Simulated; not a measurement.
# C₂H₆Cl₃NSi: single points with varied inputs

Aim: run C₂H₆Cl₃NSi under a spread of inputs, and see what each costs and gives.

Method: the settings change from run to run; program: unnamed code, Gaussian basis.

**1. The molecule**

The geometry comes from an earlier relaxation with PBE0-D4 in a triple-zeta def2 set; it is a stationary point, not always the lowest conformer.

SMILES `CN(C)[Si](Cl)(Cl)Cl`, 13 atoms, charge 0, spin multiplicity 1.

Atoms are counted from 1 here; the program's logs count them from 0.

Bond lengths: C1–N2 1.449 Å, C1–H8 1.098 Å, C1–H9 1.095 Å, C1–H10 1.090 Å, N2–C3 1.449 Å, N2–Si4 1.687 Å, C3–H11 1.098 Å, C3–H12 1.095 Å, C3–H13 1.090 Å, Si4–Cl5 2.035 Å, Si4–Cl6 2.035 Å, Si4–Cl7 2.048 Å. Angles: N2–C1–H8 111.6°, N2–C1–H9 109.8°, N2–C1–H10 110.9°, H8–C1–H9 108.1°, H8–C1–H10 108.4°, H9–C1–H10 107.9°, C1–N2–C3 113.1°, C1–N2–Si4 122.0°, C3–N2–Si4 121.9°, N2–C3–H11 111.6°, N2–C3–H12 109.8°, N2–C3–H13 110.9°, H11–C3–H12 108.1°, H11–C3–H13 108.3°, H12–C3–H13 107.9°, N2–Si4–Cl5 109.9°, N2–Si4–Cl6 109.9°, N2–Si4–Cl7 114.1° and more.

**2. B2GP-PLYP/def2-SVP**

Set apart from the defaults: charge -1, multiplicity 2.

The input, in.yaml:

```yaml
crystal:
  periodic: [false, false, false]
  atoms:
    - {symbol: C, position_ang: [-0.242250, -0.052207, 1.481581]}
    - {symbol: N, position_ang: [0.171922, 0.050735, 0.097202]}
    - {symbol: C, position_ang: [1.060332, -1.018569, -0.310423]}
    - {symbol: Si, position_ang: [-0.685532, 0.973020, -1.025670]}
    - {symbol: Cl, position_ang: [0.499956, 1.392261, -2.625691]}
    - {symbol: Cl, position_ang: [-1.303048, 2.710858, -0.165805]}
    - {symbol: Cl, position_ang: [-2.359864, 0.050550, -1.759463]}
    - {symbol: H, position_ang: [-0.790251, -0.983923, 1.671635]}
    - {symbol: H, position_ang: [0.637134, -0.035827, 2.134433]}
    - {symbol: H, position_ang: [-0.881890, 0.784921, 1.759876]}
    - {symbol: H, position_ang: [0.580948, -2.001209, -0.214944]}
    - {symbol: H, position_ang: [1.957764, -1.015571, 0.317584]}
    - {symbol: H, position_ang: [1.375381, -0.889739, -1.345615]}
basis:
  gaussian: {orbitals: def2-SVP}
total_charge: -1
magnetization: {spin_polarized: true, initial_magnetization: 1}
hamiltonian: {xc: {name: B2GP-PLYP}}
output: {forces: true}
```

The run is started by

```console
> dft run in.yaml --threads 4 --pin off --events-out ev --progress --plain --max-ram 11315MiB
```

The program printed, shortened:

```text
Functional definition: B2GP-PLYP
  name "B2GP-PLYP"
  cite "Karton, Tarnopolsky, Lamère, Schatz & Martin, J. Phys. Chem. A 112, 12868 (2008) doi:10.1021/jp801805p"
  cite "Becke, Phys. Rev. A 38, 3098 (1988) doi:10.1103/PhysRevA.38.3098"
  cite "Lee, Yang & Parr, Phys. Rev. B 37, 785 (1988) doi:10.1103/PhysRevB.37.785"
[...]
1389 factors; integrals over basis functions are off by at most 1.5e-3 eV
[...]
mean field -49055.39492238 eV, -1802.7525124565 hartree, gradient 2.2e-6 eV, S^2 0.753951; 7 other end points of the search recorded, 0 dependent functions left out
23 core orbitals not correlated: weight in the atoms' cores, before any rotation towards them, 1.000 or more for the frozen orbitals, at most 0.000 for the correlated occupied ones
reference -49055.39504551 eV, -1802.7525169814 hartree; 23, 22 occupied and 98, 99 virtual orbitals, 1389 factors
second order -30.06365167 eV of doubles, -0.00000000 eV of singles
[...]
Total energy: -49066.21796011 eV, -1803.1502517570 hartree
Atom 0 at    -0.242250    -0.052207     1.481581 Å, force     0.382807    -0.119865    -0.643158 eV/Å
Atom 1 at     0.171922     0.050735     0.097202 Å, force     1.519622    -1.711630     2.040136 eV/Å
Atom 2 at     1.060332    -1.018569    -0.310423 Å, force    -0.407121     0.465527     0.439184 eV/Å
Atom 3 at    -0.685532     0.973020    -1.025670 Å, force    -0.141516     0.129666    -0.174024 eV/Å
Atom 4 at     0.499956     1.392261    -2.625691 Å, force     3.838230     0.579958    -3.811213 eV/Å
Atom 5 at    -1.303048     2.710858    -0.165805 Å, force    -1.231183     4.269986     3.106115 eV/Å
Atom 6 at    -2.359864     0.050550    -1.759463 Å, force    -4.184515    -3.116209    -1.392281 eV/Å
Atom 7 at    -0.790251    -0.983923     1.671635 Å, force    -0.162136    -0.299034     0.187548 eV/Å
Atom 8 at     0.637134    -0.035827     2.134433 Å, force     0.231057    -0.043901     0.379554 eV/Å
Atom 9 at    -0.881890     0.784921     1.759876 Å, force    -0.181977     0.260550    -0.038569 eV/Å
Atom 10 at     0.580948    -2.001209    -0.214944 Å, force    -0.047169    -0.383699     0.028998 eV/Å
Atom 11 at     1.957764    -1.015571     0.317584 Å, force     0.379233    -0.153637     0.172841 eV/Å
Atom 12 at     1.375381    -0.889739    -1.345615 Å, force     0.004668     0.122288    -0.295132 eV/Å
Dipole moment:     0.362183    -0.463216     0.515886 e Å
```

It took 25 s on 4 threads of Arm Neoverse V2, shared host; peak memory 0.93 GiB.

Largest force 5.440 eV/Å, ⟨S²⟩ 0.754.

**3. B2PLYP/cc-pVDZ**

This run has charge -1, multiplicity 2, atoms shaken by 0.08 Å.

The input, in.yaml:

```yaml
crystal:
  periodic: [false, false, false]
  atoms:
    - {symbol: C, position_ang: [-0.299318, -0.074493, 1.377769]}
    - {symbol: N, position_ang: [0.150659, 0.070649, 0.044640]}
    - {symbol: C, position_ang: [0.975750, -1.043238, -0.393045]}
    - {symbol: Si, position_ang: [-0.576883, 1.055026, -1.009654]}
    - {symbol: Cl, position_ang: [0.444121, 1.515298, -2.661575]}
    - {symbol: Cl, position_ang: [-1.288495, 2.701592, -0.322066]}
    - {symbol: Cl, position_ang: [-2.315349, 0.135219, -1.754986]}
    - {symbol: H, position_ang: [-0.869150, -0.881107, 1.659478]}
    - {symbol: H, position_ang: [0.623418, -0.126776, 2.133000]}
    - {symbol: H, position_ang: [-0.956493, 0.769021, 1.774430]}
    - {symbol: H, position_ang: [0.676517, -1.967772, -0.153645]}
    - {symbol: H, position_ang: [1.957380, -0.949083, 0.315715]}
    - {symbol: H, position_ang: [1.411838, -0.788684, -1.253329]}
basis:
  gaussian: {orbitals: cc-pVDZ}
total_charge: -1
magnetization: {spin_polarized: true, initial_magnetization: 1}
hamiltonian: {xc: {name: B2PLYP}}
output: {forces: true}
```

The command is unchanged.

The program printed, shortened:

```text
Functional definition: B2PLYP
  name "B2PLYP"
  cite "Grimme, J. Chem. Phys. 124, 034108 (2006) doi:10.1063/1.2148954"
  cite "Becke, Phys. Rev. A 38, 3098 (1988) doi:10.1103/PhysRevA.38.3098"
  cite "Lee, Yang & Parr, Phys. Rev. B 37, 785 (1988) doi:10.1103/PhysRevB.37.785"
[...]
1423 factors; integrals over basis functions are off by at most 1.0e-3 eV
[...]
mean field -49079.28888647 eV, -1803.6305994409 hartree, gradient 2.0e-6 eV, S^2 0.752501; 7 other end points of the search recorded, 0 dependent functions left out
23 core orbitals not correlated: weight in the atoms' cores, before any rotation towards them, 1.000 or more for the frozen orbitals, at most 0.000 for the correlated occupied ones
reference -49079.28906155 eV, -1803.6306058749 hartree; 23, 22 occupied and 98, 99 virtual orbitals, 1423 factors
second order -32.68144392 eV of doubles, -0.00000000 eV of singles
[...]
Atom 3 at    -0.576883     1.055026    -1.009654 Å, force     0.478572    -1.721105    -1.733737 eV/Å
Atom 4 at     0.444121     1.515298    -2.661575 Å, force     0.930765     0.163196    -2.153216 eV/Å
Atom 5 at    -1.288495     2.701592    -0.322066 Å, force    -1.814280     3.702059     2.088391 eV/Å
Atom 6 at    -2.315349     0.135219    -1.754986 Å, force    -0.460713    -0.294383    -0.391817 eV/Å
Atom 7 at    -0.869150    -0.881107     1.659478 Å, force    -1.430739    -2.970792    -0.110150 eV/Å
Atom 8 at     0.623418    -0.126776     2.133000 Å, force    -1.590614     0.288938    -2.043391 eV/Å
Atom 9 at    -0.956493     0.769021     1.774430 Å, force     0.456231     0.207287    -0.699141 eV/Å
Atom 10 at     0.676517    -1.967772    -0.153645 Å, force    -2.012955    -4.043949     0.313385 eV/Å
Atom 11 at     1.957380    -0.949083     0.315715 Å, force    -0.233519     0.135291     0.204611 eV/Å
Atom 12 at     1.411838    -0.788684    -1.253329 Å, force     1.534882     0.250214    -4.598412 eV/Å
Dipole moment:    -1.019263     0.891034    -0.497582 e Å
```

Wall time 36 s (4 threads of Arm Neoverse V2, shared host); peak memory 0.92 GiB.

Largest force 5.424 eV/Å, ⟨S²⟩ 0.753.

**4. SPW92/pcseg-2**

Set apart from the defaults: charge +1, multiplicity 2, coordinates scaled by 0.96, relativity set to scalar, high accuracy.

The input, in.yaml:

```yaml
crystal:
  periodic: [false, false, false]
  atoms:
    - {symbol: C, position_ang: [-0.232560, -0.050119, 1.422317]}
    - {symbol: N, position_ang: [0.165045, 0.048706, 0.093314]}
    - {symbol: C, position_ang: [1.017919, -0.977826, -0.298006]}
    - {symbol: Si, position_ang: [-0.658111, 0.934099, -0.984644]}
    - {symbol: Cl, position_ang: [0.479957, 1.336570, -2.520663]}
    - {symbol: Cl, position_ang: [-1.250926, 2.602424, -0.159173]}
    - {symbol: Cl, position_ang: [-2.265470, 0.048528, -1.689084]}
    - {symbol: H, position_ang: [-0.758641, -0.944566, 1.604770]}
    - {symbol: H, position_ang: [0.611648, -0.034394, 2.049056]}
    - {symbol: H, position_ang: [-0.846615, 0.753525, 1.689481]}
    - {symbol: H, position_ang: [0.557710, -1.921160, -0.206346]}
    - {symbol: H, position_ang: [1.879454, -0.974948, 0.304880]}
    - {symbol: H, position_ang: [1.320365, -0.854149, -1.291790]}
basis:
  gaussian: {orbitals: pcseg-2}
total_charge: 1
magnetization: {spin_polarized: true, initial_magnetization: 1}
hamiltonian: {xc: {name: SPW92}, pseudopotentials: {relativity: scalar}}
accuracy: high
```

Launched as before.

The program printed, shortened:

```text
Functional definition: SPW92
  name "SPW92"
  cite "Dirac, Proc. Camb. Phil. Soc. 26, 376 (1930) doi:10.1017/S0305004100016108"
  cite "Slater, Phys. Rev. 81, 385 (1951) doi:10.1103/PhysRev.81.385"
  cite "Perdew & Wang, Phys. Rev. B 45, 13244 (1992) doi:10.1103/PhysRevB.45.13244"
[...]
5670 factors; integrals over basis functions are off by at most 3.0e-8 eV
[...]
mean field -49041.33994773 eV, -1802.2360016650 hartree, gradient 9.0e-8 eV, S^2 0.751435; 6 other end points of the search recorded, 0 dependent functions left out
reference -49041.33995222 eV, -1802.2360018298 hartree; 45, 44 occupied and 265, 266 virtual orbitals, 5670 factors
Total energy: -49041.33995222 eV, -1802.2360018298 hartree
Relativity: scalar
```

Run time: 25 s. Hardware: 4 threads of Arm Neoverse V2, shared host; peak memory 3.2 GiB.

⟨S²⟩ 0.751.

**5. LC-wPBE/def2-SVP**

Set apart from the defaults: charge -1, multiplicity 2, a grid of angular degree 11.

The input, in.yaml:

```yaml
crystal:
  periodic: [false, false, false]
  atoms:
    - {symbol: C, position_ang: [-0.242250, -0.052207, 1.481581]}
    - {symbol: N, position_ang: [0.171922, 0.050735, 0.097202]}
    - {symbol: C, position_ang: [1.060332, -1.018569, -0.310423]}
    - {symbol: Si, position_ang: [-0.685532, 0.973020, -1.025670]}
    - {symbol: Cl, position_ang: [0.499956, 1.392261, -2.625691]}
    - {symbol: Cl, position_ang: [-1.303048, 2.710858, -0.165805]}
    - {symbol: Cl, position_ang: [-2.359864, 0.050550, -1.759463]}
    - {symbol: H, position_ang: [-0.790251, -0.983923, 1.671635]}
    - {symbol: H, position_ang: [0.637134, -0.035827, 2.134433]}
    - {symbol: H, position_ang: [-0.881890, 0.784921, 1.759876]}
    - {symbol: H, position_ang: [0.580948, -2.001209, -0.214944]}
    - {symbol: H, position_ang: [1.957764, -1.015571, 0.317584]}
    - {symbol: H, position_ang: [1.375381, -0.889739, -1.345615]}
basis:
  gaussian: {orbitals: def2-SVP, final_grid: {core_spheres: 5, valence_spheres: 4, degree: 11}}
total_charge: -1
magnetization: {spin_polarized: true, initial_magnetization: 1}
hamiltonian: {xc: {name: LC-wPBE}}
```

Same command.

The program printed, shortened:

```text
Functional definition: LC-wPBE
  name "LC-wPBE"
  cite "Vydrov & Scuseria, J. Chem. Phys. 125, 234109 (2006) doi:10.1063/1.2409292"
  cite "Heyd & Scuseria, J. Chem. Phys. 120, 7274 (2004) doi:10.1063/1.1668634"
  cite "Ernzerhof & Perdew, J. Chem. Phys. 109, 3313 (1998) doi:10.1063/1.476928"
  cite "Perdew, Burke & Ernzerhof, Phys. Rev. Lett. 77, 3865 (1996) doi:10.1103/PhysRevLett.77.3865"
  parent pbe
[...]
1617 factors; their error is unknown
514 factors; integrals over basis functions are off by at most 1.3e-5 eV
[...]
mean field -49077.48766765 eV, -1803.5644058702 hartree, gradient 1.6e-5 eV, S^2 0.753097; 6 other end points of the search recorded, 0 dependent functions left out
reference -49077.48766765 eV, -1803.5644058703 hartree; 46, 45 occupied and 98, 99 virtual orbitals, 1617 factors
Total energy: -49077.48766765 eV, -1803.5644058703 hartree
```

Wall time 6.5 s (4 threads of Arm Neoverse V2, shared host); peak memory 0.68 GiB.

⟨S²⟩ 0.753.

[end of part 1 of 2]
